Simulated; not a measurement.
CaPb:

```
CELL_PARAMETERS angstrom
3.56664 0.00000 0.00000
0.00000 3.56664 0.00000
0.00000 0.00000 4.62751
ATOMIC_POSITIONS crystal
Pb 0.50000 0.50000 0.50000
Ca 0.00000 0.00000 0.00000
```

The cell comes from a database or a generator and needn't be the stable form of this composition.

| Property | Result |
| --- | --- |
| Program | unnamed code |
| Task | single point |
| Functional | PBE |
| Potentials or basis | built-in PAW |
| Cutoff | 420 eV (not typed: the program's choice for these potentials) |
| k mesh | 8 × 8 × 6 |
| Occupations | fermi-dirac, width 0.05 eV |
| Spin | no spin polarisation |

On this cell: pressure 0.9 GPa; largest force under 0.003 eV/Å; band gap on the k mesh none (metal or under the smearing width).

The same run follows on a disturbed copy (atoms moved at random, drawn with an rms of 0.05 Å):

```xyz
2
Lattice="3.5666 0.0000 0.0000 0.0000 3.5666 0.0000 0.0000 0.0000 4.6275" Properties=species:S:1:pos:R:3 pbc="T T T"
Pb    1.7991    1.7915    2.3272
Ca    0.0406   -0.0176    0.0042
```

**Question.** What does the disturbed cell give?

**Answer.** The energy (extrapolated to zero smearing) moves by +0.6 meV/atom; pressure 0.9 GPa; largest force 0.068 eV/Å; band gap on the k mesh none (metal or under the smearing width).

Forces on the atoms (eV/Å):
```
Pb   0.042 -0.044 -0.030
Ca  -0.042  0.044  0.030
```

Stress tensor (GPa, compression positive):
```
 1.01 -0.01 -0.01
-0.01  1.01  0.01
-0.01  0.01  0.60
```

Of two timed runs behind this (PBE single point; inputs of 2 atoms), the shorter took 1.5 s of wall time and the longer 8 s, on 2 threads of Arm Neoverse V1. Launch command: `dft run input.yaml --threads 2 --pin off --max-ram 5120MiB --backend cpu --events-out ev --progress --plain --runs-dir out`. The hosts were shared with other jobs. The program was a development build.
